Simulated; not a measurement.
Relaxation of a periodic cell of 13 atoms, LiZr4O8 (host ZrO2, host structure Fm-3m, interstitial Li), to a largest force component of 0.03 eV/Å in at most 60 steps.

Level of theory: DFT PBE, scalar-relativistic, plane waves, PAW. Settings: cutoff 420 eV, k mesh 3x3x3, gaussian smearing 0.02 eV, spin collinear.

```xyz
13
Lattice="5.0650 0.0000 0.0000 0.0000 5.0650 0.0000 0.0000 0.0000 5.0650" Properties=species:S:1:pos:R:3:forces:R:3
Zr 0.000 0.000 0.000 0.06 0.28 -0.03
O 1.266 1.266 1.266 -0.34 0.34 -0.33
O 3.799 3.799 3.799 0.37 -0.37 0.38
Zr 2.533 2.533 0.000 -0.28 -0.06 -0.03
O 3.799 3.799 1.266 0.39 -0.39 -0.39
O 1.266 1.266 3.799 -0.33 0.33 0.32
Zr 2.533 0.000 2.533 -0.04 0.04 0.02
O 3.799 1.266 3.799 0.34 0.36 0.35
O 1.266 3.799 1.266 -0.37 -0.36 -0.36
Zr 0.000 2.533 2.533 0.06 -0.06 0.14
O 1.266 3.799 3.799 -0.36 -0.34 0.35
O 3.799 1.266 1.266 0.36 0.37 -0.36
Li -0.031 2.564 0.016 0.13 -0.14 -0.07
```

**Question.** Where does it end, and by what steps?

**Answer.** The run converged. Limits of this set-up: coarse k mesh, a small cell, in which the defect meets its images, a typed lattice constant that wasn't relaxed here. After 3 steps the energy has fallen by 0.084 eV; Li13 moved furthest, 0.04 Å.

```json
{"step": "0", "energy less start (eV)": "0.0000", "largest force component (eV/Å)": "0.390", "accepted": "yes"}
{"step": "1", "energy less start (eV)": "-0.0812", "largest force component (eV/Å)": "0.088", "accepted": "yes"}
{"step": "2", "energy less start (eV)": "-0.0831", "largest force component (eV/Å)": "0.066", "accepted": "yes"}
{"step": "3", "energy less start (eV)": "-0.0838", "largest force component (eV/Å)": "0.002", "accepted": "yes"}
```

```xyz
13
Lattice="5.0650 0.0000 0.0000 0.0000 5.0650 0.0000 0.0000 0.0000 5.0650" Properties=species:S:1:pos:R:3
Zr -0.002 0.003 0.001
O 1.246 1.287 1.249
O 3.815 3.782 3.819
Zr 2.529 2.535 0.001
O 3.815 3.782 1.249
O 1.246 1.287 3.818
Zr 2.531 0.001 2.533
O 3.815 1.287 3.818
O 1.245 3.783 1.249
Zr -0.002 2.535 2.534
O 1.246 3.783 3.818
O 3.815 1.287 1.249
Li -0.005 2.538 0.002
```

Whether the end is a true minimum wasn't checked by a vibrational analysis.

The run took 68 s on 2 threads of Arm Neoverse V2, with other jobs on the host, peak memory 0.53 GiB.
